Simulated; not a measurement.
# CsCdN3O6: turned molecular ions

The task, for CsCdN3O6: see how much the orientation of its molecular ions matters.

Method: DFT PBE+D3(BJ), scalar-relativistic, plane waves, PAW.

2 further runs of the same task are left out: 1 that didn't finish, 1 set aside as unsound or not needed.

### Step 1. Starting point

It takes space group R3 (No. 146, trigonal). The conventional cell has a = 7.816 Å, b = 7.816 Å, c = 9.493 Å, α = 90.00°, β = 90.00°, γ = 120.00°. Cs (site symmetry 3) is surrounded by 12 O at 3.18 to 3.32 Å. Around Cd (site symmetry 3) lie 6 O at 2.47 to 2.73 Å and 3 N at 2.51 Å. N (site symmetry 1) is surrounded by 2 O at 1.25 to 1.26 Å. O (site symmetry 1) has 1 N at 1.26 Å as nearest neighbours. O (site symmetry 1) is surrounded by 1 N at 1.25 Å.

As a file:

```
CELL_PARAMETERS angstrom
3.90825 2.25643 3.16427
-3.90825 2.25643 3.16427
0.00000 -4.51285 3.16427
ATOMIC_POSITIONS crystal
Cs 0.55500 0.55500 0.55500
Cd 0.01981 0.01981 0.01981
N 0.04091 0.06974 0.47249
N 0.47249 0.04091 0.06974
N 0.06974 0.47249 0.04091
O 0.85426 0.06670 0.60461
O 0.60461 0.85426 0.06670
O 0.06670 0.60461 0.85426
O 0.24015 0.06725 0.57999
O 0.57999 0.24015 0.06725
O 0.06725 0.57999 0.24015
```

It is the result of an earlier relaxation at this level (volume 15.22 Å³/atom; gap on the mesh: 2.39 eV).

Its energy, with the smearing taken to zero, is -18475.5784 eV for the 11-atom cell on a 6×6×6 mesh; differences below count from it.

### Step 2. Case: one molecular ion turned at random

The turn is drawn at random, with no contact under 1.9 Å.

The cell holds 1 Cs, 1 Cd, 3 N, 6 O: a = 5.512 Å, b = 5.512 Å, c = 5.512 Å, α = 90.32°, β = 90.32°, γ = 90.32°.

### Step 3. A first look at the start

Contents of input.yaml:

```yaml
crystal:
  lattice:
    - [3.9082470302, 2.2564274749, 3.1642659739]
    - [-3.9082470302, 2.2564274749, 3.1642659739]
    - [0.0, -4.5128549498, 3.1642659739]
  atoms:
    - { symbol: Cs, position: [0.5549980186, 0.5549980186, 0.5549980186] }
    - { symbol: Cd, position: [0.0198138315, 0.0198138315, 0.0198138315] }
    - { symbol: "N", position: [0.0146535113, 0.0771946527, 0.6255990632] }
    - { symbol: "N", position: [0.4724905722, 0.0409109944, 0.0697350173] }
    - { symbol: "N", position: [0.0697350173, 0.4724905722, 0.0409109944] }
    - { symbol: O, position: [-0.0942685687, -0.0403001705, 0.4598476752] }
    - { symbol: O, position: [0.6046069627, 0.854257572, 0.0667025012] }
    - { symbol: O, position: [0.0667025012, 0.6046069627, 0.854257572] }
    - { symbol: O, position: [0.2149347493, 0.166791132, 0.5716361054] }
    - { symbol: O, position: [0.5799853091, 0.2401511255, 0.0672480958] }
    - { symbol: O, position: [0.0672480958, 0.5799853091, 0.2401511255] }
basis:
  ecutwfc: 420
kpoints:
  mp_grid: { grid: [3, 3, 3] }
hamiltonian:
  xc: pbe
  dispersion: d3bj
scf:
  occupations: { method: gaussian, width: 0.1 }
output:
  forces: true
  stress: true
  eigenvalues: true
```

On the command line:

```bash
$ dft run input.yaml --threads 2 --pin off --max-ram 5120MiB --backend cpu --events-out ev --progress --plain --runs-dir out
```

Output:

```text
Warning: RAYON_NUM_THREADS=2 ignored (pool sized by the plan → 2); use --threads N
Engine: dft, x86_64-unknown-linux-gnu
Pseudopotentials: kind: paw
Pseudopotential: Cs, paw, valence charge 9, recommended cutoff 420 eV (normal), Cs.paw
Pseudopotential: Cd, paw, valence charge 20, recommended cutoff 420 eV (normal), Cd.paw
Pseudopotential: N, paw, valence charge 5, recommended cutoff 420 eV (normal), N.paw
Pseudopotential: O, paw, valence charge 6, recommended cutoff 420 eV (normal), O.paw
Functional definition: PBE
  parameter kappa = 0.804
  parameter beta = 0.06672455060314922
  exchange = pbe_x(kappa = kappa, mu = beta*pi^2/3)
  correlation = pbe_c(beta = beta)
Crystal: 11 atoms, lattice volume = 167.428 Å³
Basis set: ecut = 420 eV, 3263 PW (Γ), exchange–correlation on 80×80×80 points (8 copies of the dense FFT grid, shifted against one another)
Bands: 51, of which v1, the nominal top of the filled ones, is band 40 counted from 1 (39 counted from 0)
Symmetry: 1 space group operations
Space group: P1 (ITA 1), of the structure as read, at distance tolerance 5.5e-5 Å
k-points: 14 of 27 (time reversal used)
Non-local potential: Cs, projectors of the file, l = 0: 3, l = 1: 2, l = 2: 2, l = 3: 2
Non-local potential: Cd, projectors of the file, l = 0: 3, l = 1: 2, l = 2: 2, l = 3: 1
Non-local potential: N, projectors of the file, l = 0: 2, l = 1: 2, l = 2: 1
Non-local potential: O, projectors of the file, l = 0: 2, l = 1: 2, l = 2: 1
PAW form: soft (Blöchl's): semilocal exchange-correlation on the pseudo side does not see the compensation charge
PAW one-centre angular grid: Cs, 194 points (default); XC on 64 Gauss nodes
PAW one-centre angular grid: Cd, 590 points (default); XC on 64 Gauss nodes
PAW one-centre angular grid: N, 110 points (default); XC on 64 Gauss nodes
PAW one-centre angular grid: O, 110 points (default); XC on 64 Gauss nodes
Initial density: superposition of atomic densities (neutral atoms: chi_scale 0, normalization atom), corrected by the library's trained network
Initial wavefunctions: pseudopotential atomic-orbital guess
Functional: x = pbe(κ = 0.804, μ = 0.2195149727645171), c = pbe(β = 0.06672455060314922)
SCF iter   1: F=—  HF=-18474.877382 eV  |F-HF|=—  |Δ(HF+E_count)|=         —  Δρ=2.97e-3  dr2=9.78e-3  ethr=1.77e-3  ⟨swp⟩=6.5  Hψ=3095  notcnv=0  defer=22
preconditioner: auto → Resta (q_TF=auto, 2.412 Å⁻¹)  ε∞=3.7  [insulator: Δε(μ)=2.101 eV  Ē_g=14.806 eV  σ=0.100 eV  W_gap=1.00  n_scr=32 (ndim 8)  ℏωp=24.4 eV  f_vac=0.115  D(μ)=0.00/eV (n_scr^D=0)  ε∞_Penn≈3.7]
SCF iter   2: F=—  HF=-18474.879491 eV  |F-HF|=—  |Δ(HF+E_count)|=   2.11e-3  Δρ=1.57e-3  dr2=2.76e-3  ethr=1.22e-5  ⟨swp⟩=2.0  Hψ=1287  notcnv=0  defer=25
SCF iter   3: F=—  HF=-18474.880573 eV  |F-HF|=—  |Δ(HF+E_count)|=   1.08e-3  Δρ=8.70e-4  dr2=1.23e-3  ethr=3.45e-6  ⟨swp⟩=2.0  Hψ=1078  notcnv=0
automatic band count: iteration 3 solves 48 bands in place of 51: the levels show a gap, and the empty bands left out lie too high to hold charge; the band table lists the bands solved (type scf.n_extra_bands for more)
SCF iter   4: F=—  HF=-18474.880840 eV  |F-HF|=—  |Δ(HF+E_count)|=   2.68e-4  Δρ=2.97e-4  dr2=1.82e-4  ethr=1.54e-6  ⟨swp⟩=2.0  Hψ=1078  notcnv=0
SCF iter   5: F=—  HF=-18474.880837 eV  |F-HF|=—  |Δ(HF+E_count)|=   2.91e-6  Δρ=1.38e-4  dr2=3.51e-5  ethr=2.27e-7  ⟨swp⟩=2.0  Hψ=1118  notcnv=0
automatic band count: iteration 5 solves 47 bands in place of 48: the levels show a gap, and the empty bands left out lie too high to hold charge; the band table lists the bands solved (type scf.n_extra_bands for more)
SCF iter   6: F=—  HF=-18474.880960 eV  |F-HF|=—  |Δ(HF+E_count)|=   1.23e-4  Δρ=7.49e-5  dr2=9.77e-6  ethr=4.38e-8  ⟨swp⟩=2.0  Hψ=1106  notcnv=0
SCF iter   7: F=—  HF=-18474.880962 eV  |F-HF|=—  |Δ(HF+E_count)|=   1.74e-6  Δρ=3.58e-5  dr2=1.89e-6  ethr=1.22e-8  ⟨swp⟩=2.0  Hψ=1105  notcnv=0
SCF iter   8: F=—  HF=-18474.880962 eV  |F-HF|=—  |Δ(HF+E_count)|=   2.94e-7  Δρ=1.92e-5  dr2=6.19e-7  ethr=2.36e-9  ⟨swp⟩=2.0  Hψ=1105  notcnv=0
SCF iter   9: F=-18474.880962 eV  HF=-18474.880962 eV  |F-HF|=6.42e-9  |Δ(HF+E_count)|=   1.02e-7  Δρ=6.46e-6  dr2=8.15e-8  ethr=1.25e-10  ⟨swp⟩=9.9  Hψ=2950  notcnv=0
SCF 1 converged in 9 iterations: F = -18474.880962 eV  dr2 = 8.15e-8
SCF converged after 9 iterations
Free energy (F): -18474.880962 eV
Harris-Foulkes:  -18474.880962 eV  (|F-HF|=6.42e-9)
Internal energy: -18474.880962 eV  (E = F + TS)
E sigma→0 (E₀):  -18474.880962 eV
Fermi energy:    5.658589 eV
--- Per-component energies (eV) ---
  E_band       = -846.927869
  E_kinetic    = 2080.444875
  E_local      = -8566.770661  (includes V_loc(G=0)·N_el)
  E_nonlocal   = 494.266747
  E_hartree    = 3553.890717
  E_xc         = -964.920839
  E_vxc        = -1129.464075  (∫ρ·V_xc dr)
  E_paw        = -10479.761016  (= ΣΔE_a)
  E_vpaw       = -833.195835  (= ΣTr[D̂ρ^β])
  E_aug_tail   = 0.014767  (compensation charges beyond the density's cutoff)
  E_ewald      = -4590.788015
  E_disp       = -1.257538  (pairwise vdW)
  E_smearing   = -0.000000  (= −TS)
  E_closure    = 0.000000  (closes the sum)
  Σ components = -18474.880962   (vs F -18474.880962, Δ=0.00e0)
--- Forces (eV/Å), atoms counted from 1 ---
  atom   1  Cs     0.01180165     0.05955981     0.07781409
  atom   2  Cd     0.09186981    -1.45302467     0.70407002
  atom   3  N      0.73801035     1.19530425    -0.74810335
  atom   4  N      0.06113393     0.03090198    -0.09804065
  atom   5  N      0.00397519    -0.22938969     0.11731545
  atom   6  O     -0.97679408    -0.07032858     0.39787488
  atom   7  O     -0.15104046     0.12973766    -0.23936275
  atom   8  O     -0.04073179     0.01274909     0.03192642
  atom   9  O      0.00278732     0.02892717    -0.01486150
  atom  10  O     -0.00721501     0.05709781     0.00014687
  atom  11  O      0.26628835     0.23858187    -0.22862416
  max |Σ_I F_I| component: 1.55e-4 eV/Å
--- Stress (GPa, compression-positive) ---
        0.713838      -0.145745      -0.488024
       -0.145742       2.365671      -0.509821
       -0.488023      -0.509821       2.609169
  P = ⅓ Tr σ = 1.8962 GPa (18.962 kbar)
--- Band table (eV; the first three rows and the last of 14) ---
  k-point 0: bands = ["-96.5120", "-57.6239", "-57.6030", "-57.5804", "-20.2577", "-20.1215", "-20.0019", "-15.7638", "-15.6590", "-15.5481", "-15.1463", "-6.1077", "-5.9881", "-5.7907", "-3.7092", "-3.1850", "-3.1551", "-3.0489", "-2.8163", "-2.7959", "-2.5456", "-2.5009", "-2.4128", "-2.2205", "-2.1430", "-1.9754", "-1.8403", "-1.5942", "-1.5512", "-1.3905", "-1.1731", "1.4639", "1.8887", "2.0693", "2.2197", "3.0059", "3.0944", "3.4658", "4.4697", "4.6232", "6.8267", "7.0214", "7.1886", "9.4277", "10.5858", "11.2200", "11.6093"]
  k-point 1: bands = ["-96.5120", "-57.6239", "-57.6030", "-57.5804", "-20.2442", "-20.1137", "-20.0155", "-15.7582", "-15.6590", "-15.5983", "-15.1128", "-6.3369", "-5.9977", "-5.6789", "-3.5531", "-3.3127", "-3.1486", "-3.1213", "-2.8068", "-2.7528", "-2.5656", "-2.4540", "-2.3135", "-2.1579", "-2.0830", "-1.9717", "-1.8564", "-1.7315", "-1.5437", "-1.4019", "-1.1686", "1.9379", "2.0254", "2.2134", "2.3167", "3.0008", "3.0756", "3.2971", "3.9175", "4.5070", "6.7646", "6.9255", "7.1389", "9.1349", "10.6670", "11.8313", "11.9820"]
  k-point 2: bands = ["-96.5120", "-57.6239", "-57.6030", "-57.5804", "-20.2436", "-20.1093", "-20.0220", "-15.8062", "-15.6576", "-15.5608", "-15.0975", "-6.1685", "-5.9879", "-5.8239", "-3.6926", "-3.3553", "-3.2390", "-3.0923", "-2.8719", "-2.6556", "-2.5178", "-2.3732", "-2.3112", "-2.1786", "-2.0992", "-2.0143", "-1.8661", "-1.7003", "-1.6010", "-1.3610", "-0.9537", "1.8838", "2.0120", "2.1270", "2.3451", "2.8431", "3.0017", "3.3510", "3.9915", "4.5202", "6.7440", "6.9710", "7.1577", "9.2170", "11.1349", "11.5703", "11.9210"]
  k-point 13: bands = ["-96.5120", "-57.6239", "-57.6031", "-57.5804", "-20.2289", "-20.1063", "-20.0263", "-15.7790", "-15.6849", "-15.5549", "-15.1306", "-6.4013", "-5.9810", "-5.7483", "-3.5637", "-3.4033", "-3.3628", "-3.2315", "-2.9926", "-2.7399", "-2.5756", "-2.4006", "-2.3713", "-2.1221", "-2.0191", "-1.9544", "-1.7456", "-1.5636", "-1.3665", "-1.0781", "-0.8443", "1.8752", "1.9844", "2.2971", "2.6484", "2.8449", "3.1980", "3.3727", "3.7004", "3.9551", "6.8073", "6.9160", "7.1190", "8.4634", "11.4007", "11.8632", "12.0413"]
```

Wall time 4.1 s (2 threads of Intel Xeon 6975P-C (Granite Rapids), shared host); peak memory 0.48 GiB.

The probe gives pressure 1.9 GPa, largest force 1.62 eV/Å, gap on this mesh 2.07 eV. 

### Step 4. A loose first relaxation

Edit input.yaml of step 3 so:

```diff
@@ -20,3 +20,3 @@
 kpoints:
-  mp_grid: { grid: [3, 3, 3] }
+  mp_grid: { grid: [6, 6, 6] }
 hamiltonian:
@@ -30 +30,6 @@
   eigenvalues: true
+relax:
+  adjacent_minimum: "off"
+  f_tol: 0.052
+  max_steps: 70
+  cell: { stress_tol: 0.4 }
```

On the command line:

```bash
$ dft run input.yaml --threads 2 --pin off --max-ram 5120MiB --backend cpu --events-out ev --progress --plain --runs-dir out
```

Output, shortened:

```text
Warning: RAYON_NUM_THREADS=2 ignored (pool sized by the plan → 2); use --threads N
[...]
Pseudopotentials: kind: paw
Pseudopotential: Cs, paw, valence charge 9, recommended cutoff 420 eV (normal), Cs.paw
Pseudopotential: Cd, paw, valence charge 20, recommended cutoff 420 eV (normal), Cd.paw
Pseudopotential: N, paw, valence charge 5, recommended cutoff 420 eV (normal), N.paw
Pseudopotential: O, paw, valence charge 6, recommended cutoff 420 eV (normal), O.paw
[...]
relax step   7: F+E_penalty+E_count = -18475.56296213 eV  Δ(F+E_penalty+E_count) = -2.170e-2 eV  max|allowed force component| = 2.409e-1 eV/Å  Δτ_max = 0.0973 Å  P = -0.090 GPa  Ω = 168.639 Å³  energy of the carried Pulay correction = -4.655e-3 eV  (11 SCF iters, accepted)
relax step   8: F+E_penalty+E_count = -18475.56628050 eV  Δ(F+E_penalty+E_count) = -3.318e-3 eV  max|allowed force component| = 1.789e-1 eV/Å  Δτ_max = 0.0548 Å  P = -0.036 GPa  Ω = 168.439 Å³  energy of the carried Pulay correction = -3.888e-3 eV  (8 SCF iters, dr2 threshold 1.10e-6 eV, accepted)
```

[end of part 1 of 3]
